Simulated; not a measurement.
# SnO2: interstitial B, part 2 of 4

Aim: put interstitial B into a supercell of SnO2 (Imma host), relax it, and see where its spin, its levels and any extra charge sit.

DFT PBE, scalar-relativistic, plane waves, PAW. The steps go on from the part before.

**4. The neutral defect**

input.yaml reads:

```yaml
crystal:
  lattice:
    - [12.995588, 0.0, 0.0]
    - [0.0, 6.82894, 0.0]
    - [0.0, 0.0, 6.828042]
  atoms:
    - { symbol: Sn, position: [-0.0039120971, 0.7506566356, 0.2412429483] }
    - { symbol: Sn, position: [0.242335471, 0.2689151975, 0.7663862087] }
    - { symbol: Sn, position: [0.5063732643, 0.7653609404, 0.2497037844] }
    - { symbol: Sn, position: [0.7516372767, 0.2459715499, 0.750555044] }
    - { symbol: Sn, position: [-0.0039229286, 0.2492188707, 0.7585750538] }
    - { symbol: Sn, position: [0.2423650493, 0.7309935097, 0.2336636252] }
    - { symbol: Sn, position: [0.506373506, 0.2344931813, 0.7501854893] }
    - { symbol: Sn, position: [0.7516375983, 0.7538847185, 0.2493258659] }
    - { symbol: Sn, position: [0.119455223, 0.2500357037, 0.2653681129] }
    - { symbol: Sn, position: [0.6297423865, 0.2585375921, 0.2506846598] }
    - { symbol: Sn, position: [0.3835282796, 0.7334138275, 0.7688924367] }
    - { symbol: Sn, position: [0.8741970605, 0.7492473146, 0.745966696] }
    - { symbol: Sn, position: [0.3835151409, 0.2664605672, 0.2310682824] }
    - { symbol: Sn, position: [0.8741746049, 0.2506079493, 0.2538742011] }
    - { symbol: Sn, position: [0.1194994597, 0.7498659303, 0.7345523214] }
    - { symbol: Sn, position: [0.6297594813, 0.7412863931, 0.7491929723] }
    - { symbol: O, position: [0.1246966125, 0.2336494915, 0.9590718278] }
    - { symbol: O, position: [0.3697084067, 0.8122395316, 0.4616572808], spin: 0.2 }
    - { symbol: O, position: [0.6278067298, 0.256109239, 0.9452749246] }
    - { symbol: O, position: [0.875187549, 0.7496814695, 0.4413741578] }
    - { symbol: O, position: [0.2516639734, 0.4322539278, 0.2528907639] }
    - { symbol: O, position: [0.7523775116, 0.4486481138, 0.2540540703] }
    - { symbol: O, position: [-0.0016423931, 0.9451024889, 0.7414260477] }
    - { symbol: O, position: [0.503854993, 0.932061055, 0.7648485639] }
    - { symbol: O, position: [0.1219646325, 0.7354541787, 0.4321277969] }
    - { symbol: O, position: [0.374168421, 0.2471211451, 0.9323231239] }
    - { symbol: O, position: [0.6274455431, 0.7587378743, 0.4450931474] }
    - { symbol: O, position: [0.8734470121, 0.2460619231, 0.9486344166] }
    - { symbol: O, position: [0.256283067, 0.0381868215, 0.3122628092], spin: 0.2 }
    - { symbol: O, position: [0.7506722439, 0.0584470254, 0.2495931735] }
    - { symbol: O, position: [-0.0018962047, 0.5546010003, 0.7560552442] }
    - { symbol: O, position: [0.501184429, 0.5407783543, 0.7335928206] }
    - { symbol: O, position: [-0.0019344616, 0.4452949211, 0.2438729498] }
    - { symbol: O, position: [0.5011852219, 0.4590826182, 0.2663636353] }
    - { symbol: O, position: [0.2563328693, 0.9617300698, 0.6876858301], spin: 0.2 }
    - { symbol: O, position: [0.7506948318, 0.9414000834, 0.7502862717] }
    - { symbol: O, position: [-0.0016618052, 0.0547507826, 0.2584625841] }
    - { symbol: O, position: [0.5038615274, 0.0678019555, 0.2349786857] }
    - { symbol: O, position: [0.2516841949, 0.5676023694, 0.7467465312] }
    - { symbol: O, position: [0.7523928782, 0.5512108385, 0.7458075033] }
    - { symbol: O, position: [0.1247463768, 0.7662522596, 0.040845993] }
    - { symbol: O, position: [0.3697630592, 0.1876273505, 0.5381597704], spin: 0.2 }
    - { symbol: O, position: [0.6278111419, 0.7437668828, 0.054611523] }
    - { symbol: O, position: [0.8751861556, 0.2501510269, 0.5584833602] }
    - { symbol: O, position: [0.1219864745, 0.2644212855, 0.5677883532] }
    - { symbol: O, position: [0.3741760915, 0.7524916267, 0.0676134604] }
    - { symbol: O, position: [0.6274443241, 0.2411985913, 0.5547924195] }
    - { symbol: O, position: [0.8734362329, 0.7538071194, 0.0512200039] }
    - { symbol: B, position: [0.3130133552, -1.01077e-05, 0.4999421028], spin: 0.2 }
magnetization:
  spin_polarized: true
basis:
  ecutwfc: 420
  fft_grid_basis: typed
kpoints:
  mp_grid: { grid: [1, 2, 2] }
hamiltonian:
  xc: pbe
  pseudopotentials: { kind: paw }
scf:
  occupations: { method: gaussian, width: 0.05 }
output:
  forces: true
  stress: false
  eigenvalues: true
  bader: true
  write_density: true
  volumetric_format: npy
  populations: true
```

Run with:

```
$ dft run input.yaml --threads 4 --pin off --max-ram 10240MiB --backend cpu --events-out ev --progress --plain --runs-dir out
```

The log of the run:

```text
Warning: RAYON_NUM_THREADS=4 ignored (pool sized by the plan → 4); use --threads N
[... 10 set-up lines as earlier in the session ...]
Crystal: 49 atoms, lattice volume = 605.962 Å³
Basis set: ecut = 420 eV, 11855 PW (Γ), exchange–correlation on 180×96×96 points (8 copies of the dense FFT grid, shifted against one another)
Bands: 259, of which v1, the nominal top of the filled ones, is band 210 counted from 1 (209 counted from 0)
[... 2 set-up lines as earlier in the session ...]
Magnetic group: BNS 1.1 (UNI 1), of the structure as read, at distance tolerance 8.5e-5 Å
k-points: 4
[... 7 set-up lines as earlier in the session ...]
Initial density: superposition of atomic densities (chi_scale 0.1, normalization cell, long waves kept (reshape's long-wave potential 0.12 eV rms))
Starting moments: Σ|m| = 1 μB on 5 of 49 sites
[... 2 set-up lines as earlier in the session ...]
SCF iter   1: F=—  HF=-114706.546170 eV  |F-HF|=—  |Δ(HF+E_count)|=         —  Δρ=4.14e-2 (↑4.06e-2 ↓4.14e-2)  dr2=3.13e1  dr2_m=1.24e-1  M=0.023 μB ∫|m|=0.178 μB  β_m=0.30  ethr=3.10e-3  ⟨swp⟩=5.0  Hψ=7685  notcnv=0  defer=133
preconditioner: auto → Resta (q_TF=auto, 2.566 Å⁻¹)  ε∞=3.4  [insulator: Δε(μ)=0.110 eV  Ē_g=19.767 eV  σ=0.050 eV  W_gap=0.88  n_scr=166 (ndim 8)  ℏωp=30.9 eV  f_vac=0.002  D(μ)=2.17/eV (n_scr^D=2)  ε∞_Penn≈3.4]
spin=Collinear: Resta preconditioning applied to the charge; magnetization (m = ρ↑ − ρ↓) channel mixes plain (no charge-response kernel on spin).
SCF iter   2: F=—  HF=-114700.984676 eV  |F-HF|=—  |Δ(HF+E_count)|=    5.56e0  Δρ=2.64e-2 (↑2.58e-2 ↓2.64e-2)  dr2=1.08e1  dr2_m=6.82e-2  M=0.007 μB ∫|m|=0.140 μB  β_m=0.30  ethr=3.10e-3  ⟨swp⟩=2.8  Hψ=3189  notcnv=0  defer=356
SCF iter   3: F=—  HF=-114698.678551 eV  |F-HF|=—  |Δ(HF+E_count)|=    2.31e0  Δρ=1.22e-2 (↑1.22e-2 ↓1.21e-2)  dr2=1.66e0  dr2_m=3.72e-2  M=0.012 μB ∫|m|=0.106 μB  β_m=0.30  ethr=2.59e-3  ⟨swp⟩=2.0  Hψ=2532  notcnv=0  defer=356
SCF iter   4: F=—  HF=-114698.425577 eV  |F-HF|=—  |Δ(HF+E_count)|=   2.53e-1  Δρ=3.36e-3 (↑3.36e-3 ↓2.73e-3)  dr2=9.16e-2  dr2_m=2.05e-2  M=0.005 μB ∫|m|=0.083 μB  β_m=0.30  ethr=3.96e-4  ⟨swp⟩=3.1  Hψ=4102  notcnv=0  defer=354
SCF iter   5: F=—  HF=-114698.455773 eV  |F-HF|=—  |Δ(HF+E_count)|=   3.02e-2  Δρ=2.09e-3 (↑2.09e-3 ↓2.06e-3)  dr2=3.24e-2  dr2_m=1.14e-2  M=0.003 μB ∫|m|=0.065 μB  β_m=0.30  ethr=2.19e-5  ⟨swp⟩=2.0  Hψ=2126  notcnv=0  defer=354
SCF iter   6: F=—  HF=-114698.482371 eV  |F-HF|=—  |Δ(HF+E_count)|=   2.66e-2  Δρ=1.36e-3 (↑1.12e-3 ↓1.36e-3)  dr2=6.59e-3  dr2_m=6.33e-3  M=0.002 μB ∫|m|=0.051 μB  β_m=0.30  ethr=7.74e-6  ⟨swp⟩=2.0  Hψ=3323  notcnv=0  defer=354
SCF iter   7: F=—  HF=-114698.489374 eV  |F-HF|=—  |Δ(HF+E_count)|=   7.00e-3  Δρ=8.47e-4 (↑8.14e-4 ↓8.47e-4)  dr2=9.21e-4  dr2_m=3.55e-3  M=0.002 μB ∫|m|=0.040 μB  β_m=0.30  ethr=1.57e-6  ⟨swp⟩=2.0  Hψ=2715  notcnv=0  defer=354
Mixer restart at iter 7: flushing history
spin-set hold released at iteration 7 (site moments contracting): the magnetisation degrees of freedom join the quasi-Newton model from the next iteration; the mixer history was flushed
SCF iter   8: F=—  HF=-114698.489950 eV  |F-HF|=—  |Δ(HF+E_count)|=   5.76e-4  Δρ=6.37e-4 (↑6.13e-4 ↓6.37e-4)  dr2=5.07e-4  dr2_m=2.01e-3  M=0.001 μB ∫|m|=0.031 μB  β_m=0.65  ethr=2.20e-7  ⟨swp⟩=2.0  Hψ=3119  notcnv=0  defer=354
SCF iter   9: F=—  HF=-114698.491148 eV  |F-HF|=—  |Δ(HF+E_count)|=   1.20e-3  Δρ=8.06e-5 (↑8.06e-5 ↓7.56e-5)  dr2=3.50e-5  dr2_m=2.67e-5  M=0.000 μB ∫|m|=0.006 μB  β_m=0.72  ethr=1.21e-7  ⟨swp⟩=2.0  Hψ=3398  notcnv=0  defer=354
SCF iter  10: F=—  HF=-114698.489811 eV  |F-HF|=—  |Δ(HF+E_count)|=   1.34e-3  Δρ=2.80e-5 (↑2.80e-5 ↓2.52e-5)  dr2=1.41e-5  dr2_m=9.75e-7  M=-0.000 μB ∫|m|=0.002 μB  β_m=0.70  ethr=8.36e-9  ⟨swp⟩=2.5  Hψ=3481  notcnv=0  defer=354
SCF iter  11: F=—  HF=-114698.489815 eV  |F-HF|=—  |Δ(HF+E_count)|=   3.83e-6  Δρ=1.15e-5 (↑1.06e-5 ↓1.15e-5)  dr2=2.70e-6  dr2_m=1.74e-7  M=-0.000 μB ∫|m|=0.001 μB  β_m=0.81  ethr=3.36e-9  ⟨swp⟩=2.0  Hψ=2744  notcnv=0  defer=354
SCF iter  12: F=—  HF=-114698.489818 eV  |F-HF|=—  |Δ(HF+E_count)|=   2.72e-6  Δρ=7.55e-6 (↑7.36e-6 ↓7.55e-6)  dr2=1.23e-6  dr2_m=5.00e-9  M=-0.000 μB ∫|m|=0.000 μB  β_m=0.68  ethr=6.44e-10  ⟨swp⟩=2.0  Hψ=3069  notcnv=0  defer=354
SCF iter  13: F=—  HF=-114698.489818 eV  |F-HF|=—  |Δ(HF+E_count)|=   4.26e-8  Δρ=1.81e-6 (↑1.62e-6 ↓1.81e-6)  dr2=4.23e-8  dr2_m=8.67e-9  M=0.000 μB ∫|m|=0.000 μB  β_m=0.84  ethr=2.39e-11  ⟨swp⟩=13.8  Hψ=12400  notcnv=0
SCF iter  14: F=—  HF=-114698.489818 eV  |F-HF|=—  |Δ(HF+E_count)|=   6.72e-8  Δρ=8.80e-7 (↑8.80e-7 ↓5.03e-7)  dr2=1.02e-8  dr2_m=8.02e-10  M=-0.000 μB ∫|m|=0.000 μB  β_m=0.87  ethr=1.01e-11  ⟨swp⟩=3.1  Hψ=4686  notcnv=0
SCF iter  15: F=-114698.489818 eV  HF=-114698.489818 eV  |F-HF|=5.81e-9  |Δ(HF+E_count)|=   6.84e-9  Δρ=6.33e-7 (↑5.16e-7 ↓6.33e-7)  dr2=7.14e-9  dr2_m=4.56e-11  M=-0.000 μB ∫|m|=0.000 μB  ethr=2.42e-12  ⟨swp⟩=3.5  Hψ=4743  notcnv=0
SCF 1 converged in 15 iterations: F = -114698.489818 eV  dr2 = 7.14e-9
WARN: the starting moments were not kept: the SCF closed with an absolute magnetisation of 1.2e-5 μB, where they sum to 1 μB in size (5 sites). That is at most 0.1 of that sum. Measured as dr2_m measures the in/out step, that magnetisation stands 1.2e-11 eV from none, at or under the dr2_threshold of 1.0e-7 eV: it is no larger than a step whose dr2_m would equal this threshold. The system may hold no moment; this SCF shows only that its start led to no more than that. To try another start: raise the starting moments (crystal.atoms[].spin, magnetization.per_species, magnetization.initial_magnetization, or on a non-collinear deck that types none of these the spinor_matrix: blocks that start its atoms; where the total moment is fixed, keep their sum and leave initial_magnetization as it is; typed ones take the place of any that the run laid by itself, positive ones on a crystal's lanthanoids without a Hubbard term where scf.initial_density.shell_occupations: [] is typed) or, if the notice of its spin-set hold's release reads "site moments contracting" or "site moments show no strong build", lengthen the hold (scf.mixing.spin_hold: { on: { confirm: 4 } }). Each may lead to a state that holds a moment. A second SCF, from the converged charge density, with the starting moments and any scf.initial_density.shell_occupations laid on it anew, would have followed, and was not run: the deck does not ask for one (magnetization.retry_lost_moments is false, the default). To let it run, set magnetization.retry_lost_moments: true and run the deck again, where that key's refused combinations let it; where memory then withholds it, that run's warning says so.
SCF converged after 15 iterations
Magnetization: -0.0000 μB (209.5000 up, 209.5000 down)
Absolute magnetization: 0.0000 μB (∫|ρ↑−ρ↓|, with the PAW one-centre terms)
Spin contamination: 0.0000 ħ² per cell (⟨S²⟩ above its minimum at these occupations)
Per-site moments (μB) at R_I (Å): [(-7.894980019847351e-9, 0.8478399348214452), (1.3843996554755773e-9, 0.8379093111842159), (-1.078012252052072e-8, 0.851145006948982), (-1.2663276074969064e-9, 0.8552486675905463), (-7.8761397680505e-9, 0.8478150517001672), (1.4000528786132163e-9, 0.8380664513321784), (-1.0750277730351096e-8, 0.8511509026395853), (-1.2882886868641668e-9, 0.8552123681053146), (-1.0457461812693775e-8, 0.8512023163443799), (-7.703402728700546e-9, 0.8479780404112329), (1.1710699906244582e-9, 0.8379435954847358), (-1.3229280982328613e-9, 0.8552500824830241), (1.1539983872046079e-9, 0.8379739030009783), (-1.349370909623506e-9, 0.8552636331686383), (-1.0611830509342146e-8, 0.8512137582923894), (-7.626370290090886e-9, 0.8479091619891737), (8.532857776109216e-8, 0.8379093111842159), (-9.191322670499488e-7, 0.6194454816682422), (-4.147809086117924e-8, 0.854045527574549), (9.04678945318973e-9, 0.8552123681053146), (1.8809667333467937e-7, 0.8447435638756559), (-2.988672900452347e-8, 0.8479780404112329), (3.792394296191347e-8, 0.8512137582923894), (2.2086734385941913e-7, 0.8530397800790629), (2.2157022532542316e-7, 0.852868306118221), (1.8927096477492871e-7, 0.8446849283748927), (3.804422755064478e-8, 0.851145006948982), (-3.0136288603726206e-8, 0.8478150517001672), (-9.185758190799835e-7, 0.6192673545916271), (8.442086653913584e-9, 0.8552636331686383), (-4.167443078239865e-8, 0.8542335829507777), (8.560692065250602e-8, 0.8379435954847358), (-4.136969851782952e-8, 0.8541972514309913), (8.565225022697746e-8, 0.8379739030009783), (-9.201206879178054e-7, 0.6193220518055547), (8.66748957170234e-9, 0.8552500824830241), (3.746003700396476e-8, 0.8512023163443799), (2.2036567047765882e-7, 0.8530726880462496), (1.878671507305859e-7, 0.8446875849113896), (-2.99666936930842e-8, 0.8479091619891737), (8.55534244370089e-8, 0.8380664513321784), (-9.165764272045321e-7, 0.6192849182161879), (-4.188698231070573e-8, 0.8540652481383808), (8.863002523087053e-9, 0.8552486675905463), (2.2132910978324724e-7, 0.8528583108963227), (1.893894645098141e-7, 0.844571737291856), (3.7844821791435384e-8, 0.8511509026395853), (-2.991922373800291e-8, 0.8478399348214452), (5.911156116811743e-7, 0.6192673545916271)]
Free energy (F): -114698.489818 eV
Harris-Foulkes:  -114698.489818 eV  (|F-HF|=5.81e-9)
Internal energy: -114698.488795 eV  (E = F + TS)
E sigma→0 (E₀):  -114698.489306 eV
Entropy (-TS):   -0.001023 eV (-0.021 meV/atom)
Fermi energy:    11.948383 eV
--- Per-component energies (eV) ---
  E_band       = -1155.002115
  E_kinetic    = 8701.064149
  E_local      = -23753.204117  (includes V_loc(G=0)·N_el)
  E_nonlocal   = 1076.362637
  E_hartree    = 12225.629329
  E_xc         = -8478.285080
  E_vxc        = -4555.286116  (∫ρ·V_xc dr)
  E_paw        = -71478.976786  (= ΣΔE_a)
  E_vpaw       = -7075.276754  (= ΣTr[D̂ρ^β])
  E_aug_tail   = 0.078555  (compensation charges beyond the density's cutoff)
  E_ewald      = -32991.157482
  E_smearing   = -0.001023  (= −TS)
  E_closure    = 0.000000  (closes the sum)
  Σ components = -114698.489818   (vs F -114698.489818, Δ=0.00e0)
--- Forces (eV/Å), atoms counted from 1 ---
  atom   1  Sn    -0.00641819     0.00429002     0.00041213
  atom   2  Sn     0.02742099    -0.03144570    -0.04461058
  atom   3  Sn    -0.00041037    -0.00272425    -0.01184146
  atom   4  Sn     0.00774043    -0.00257891    -0.00196753
  atom   5  Sn    -0.00418938    -0.00433644     0.00138300
  atom   6  Sn     0.02274752     0.02760687     0.04162867
  atom   7  Sn    -0.00217882     0.00315509     0.01301074
  atom   8  Sn     0.00837400     0.00155131     0.00156211
  atom   9  Sn     0.00091668     0.01465318    -0.00706497
  atom  10  Sn     0.01213131     0.00041475     0.00287455
  atom  11  Sn    -0.02677935     0.04795391    -0.03331652
  atom  12  Sn     0.00059109     0.00299646    -0.00114234
  atom  13  Sn    -0.02305896    -0.04577282     0.02525819
  atom  14  Sn    -0.00008499    -0.00272069     0.00249395
  atom  15  Sn    -0.00314671    -0.01387590     0.00653283
  atom  16  Sn     0.01001884     0.00335151    -0.00196610
  atom  17  O     -0.00354373    -0.00225872     0.00542952
  atom  18  O      0.00269535    -0.02732900    -0.00671906
  atom  19  O     -0.00004107     0.00235648     0.00380856
  atom  20  O      0.00229066    -0.00297098    -0.00038656
  atom  21  O      0.00014277     0.00082030     0.00425818
  atom  22  O     -0.00334198     0.00028241    -0.00070900
  atom  23  O      0.00200726     0.00173361     0.00043350
  atom  24  O      0.00290639    -0.00115873    -0.00393576
  atom  25  O     -0.00191243    -0.00017335    -0.00264791
  atom  26  O     -0.00181741    -0.00134489    -0.00134663
  atom  27  O     -0.00135531    -0.00151700     0.00309287
  atom  28  O     -0.00098024     0.00042229     0.00275985
  atom  29  O     -0.00196406     0.01198115    -0.02971864
  atom  30  O     -0.00390900     0.00632145    -0.00210933
  atom  31  O     -0.00109741    -0.00120326     0.00047986
  atom  32  O      0.00203636    -0.00604128    -0.00171367
  atom  33  O      0.00064615    -0.00119639    -0.00089056
  atom  34  O      0.00169572     0.00460891     0.00099935
  atom  35  O     -0.00420736    -0.00963562     0.02822589
  atom  36  O     -0.00652318    -0.00491647     0.00179132
  atom  37  O      0.00210088     0.00078954    -0.00034808
  atom  38  O     -0.00068498    -0.00122380     0.00450803
  atom  39  O      0.00264763     0.00018409    -0.00061997
  atom  40  O     -0.00253874    -0.00197479     0.00074376
  atom  41  O     -0.00161685     0.00153404    -0.00415641
  atom  42  O     -0.00116047     0.02862229     0.00984967
  atom  43  O     -0.00146265    -0.00279270    -0.00517108
  atom  44  O      0.00083135     0.00381044    -0.00011786
  atom  45  O     -0.00355494    -0.00020751     0.00134501
  atom  46  O     -0.00284077     0.00538799     0.00161399
  atom  47  O     -0.00121075    -0.00015356    -0.00236183
  atom  48  O      0.00061892    -0.00035891    -0.00249887
  atom  49  B      0.00147076    -0.00491621     0.00286542
  max |Σ_I F_I| component: 1.00e-6 eV/Å
--- Band table (eV; the first three rows and the last of 8) ---
[... 4 lines left out ...]
--- Löwdin populations: 49 sites ---
  site symbol       q [e]    m [muB]
     0     Sn     12.3294    -0.0000
     1     Sn     12.3883     0.0000
     2     Sn     12.3879     0.0000
     3     Sn     12.3028    -0.0000
     4     Sn     12.3294    -0.0000
     5     Sn     12.3880     0.0000
     6     Sn     12.3878     0.0000
     7     Sn     12.3028    -0.0000
     8     Sn     12.3883     0.0000
     9     Sn     12.3294    -0.0000
    10     Sn     12.3879     0.0000
    11     Sn     12.3029    -0.0000
    12     Sn     12.3878     0.0000
    13     Sn     12.3029    -0.0000
    14     Sn     12.3884     0.0000
    15     Sn     12.3295    -0.0000
    16      O      6.7937     0.0000
    17      O      6.6203    -0.0000
    18      O      6.8009    -0.0000
    19      O      6.8034     0.0000
    20      O      6.7944     0.0000
    21      O      6.8000    -0.0000
    22      O      6.7951     0.0000
    23      O      6.7945     0.0000
    24      O      6.7945     0.0000
    25      O      6.7944     0.0000
    26      O      6.7951     0.0000
    27      O      6.8000    -0.0000
    28      O      6.6202    -0.0000
    29      O      6.8034     0.0000
    30      O      6.8009    -0.0000
    31      O      6.7938     0.0000
    32      O      6.8009    -0.0000
    33      O      6.7938     0.0000
    34      O      6.6202    -0.0000
    35      O      6.8034     0.0000
    36      O      6.7951     0.0000
    37      O      6.7946     0.0000
    38      O      6.7944     0.0000
    39      O      6.8000    -0.0000
    40      O      6.7937     0.0000
    41      O      6.6202    -0.0000
    42      O      6.8009    -0.0000
    43      O      6.8034     0.0000
    44      O      6.7945     0.0000
    45      O      6.7945     0.0000
    46      O      6.7951     0.0000
    47      O      6.8000    -0.0000
    48      B      2.5082     0.0000
  spilling = 0.004890 (of n_electrons = 419.000000)
--- Bader charges: 49 sites ---
  site symbol  charge [e]  shift [e]    m [muB]
     0     Sn      2.4101     0.0129     0.0000
     1     Sn      2.3010     0.0116     0.0000
     2     Sn      2.3302     0.0109     0.0000
     3     Sn      2.4458     0.0137     0.0000
     4     Sn      2.4102     0.0129     0.0000
     5     Sn      2.3014     0.0116     0.0000
     6     Sn      2.3303     0.0109     0.0000
     7     Sn      2.4458     0.0137     0.0000
     8     Sn      2.3296     0.0109     0.0000
     9     Sn      2.4101     0.0129     0.0000
    10     Sn      2.3017     0.0116     0.0000
    11     Sn      2.4457     0.0137     0.0000
    12     Sn      2.3018     0.0116     0.0000
    13     Sn      2.4457     0.0137     0.0000
    14     Sn      2.3296     0.0109     0.0000
    15     Sn      2.4100     0.0129     0.0000
    16      O     -1.2365     0.0062     0.0000
    17      O     -1.3957     0.0013     0.0000
    18      O     -1.2429     0.0068     0.0000
    19      O     -1.2452     0.0070     0.0000
    20      O     -1.2401     0.0068     0.0000
    21      O     -1.2419     0.0073     0.0000
    22      O     -1.2338     0.0068     0.0000
    23      O     -1.2290     0.0067     0.0000
    24      O     -1.2289     0.0067     0.0000
    25      O     -1.2401     0.0068     0.0000
    26      O     -1.2338     0.0068     0.0000
    27      O     -1.2419     0.0073     0.0000
    28      O     -1.3959     0.0013     0.0000
    29      O     -1.2452     0.0070     0.0000
    30      O     -1.2430     0.0068     0.0000
    31      O     -1.2366     0.0062     0.0000
    32      O     -1.2429     0.0068     0.0000
    33      O     -1.2365     0.0062     0.0000
    34      O     -1.3958     0.0013     0.0000
    35      O     -1.2452     0.0070     0.0000
    36      O     -1.2337     0.0068     0.0000
    37      O     -1.2290     0.0067     0.0000
    38      O     -1.2401     0.0068     0.0000
    39      O     -1.2419     0.0073     0.0000
    40      O     -1.2365     0.0062     0.0000
    41      O     -1.3959     0.0013     0.0000
    42      O     -1.2429     0.0068     0.0000
    43      O     -1.2452     0.0070     0.0000
    44      O     -1.2289     0.0067     0.0000
    45      O     -1.2402     0.0068     0.0000
    46      O     -1.2338     0.0068     0.0000
    47      O     -1.2419     0.0073     0.0000
    48      B      2.3119     0.0007     0.0000
  estimated error of the sums over rays = 5.8e-4 e
```

It took 2.3 min on 4 threads of Arm Neoverse V2, shared host; peak memory 3.2 GiB.

Density of the defect cell less that of the perfect one in a lattice plane of the grid's cell (edges 13.00 and 6.83 Å, at 1.000 of the third edge), which holds B.

Ten even steps from ' ' (-1.95 e/Å³) to '@' (2.71 e/Å³):
```
============--==================================
----======::  --======----====================--
++==========@@##======--..--======----==========
============##**++==============================
==============++++==============================
============##**++==============================
++==========@@##======--..--======----==========
----======::  --======----======================
============--==================================
================================================
```
Columns run along the first of these edges and rows up along the second, over one cell in 24 and 10 even steps from the bottom left corner. Atoms in the plane (fractional): B at (0.31, 0.50).

(Continued in part 3 of 4.)
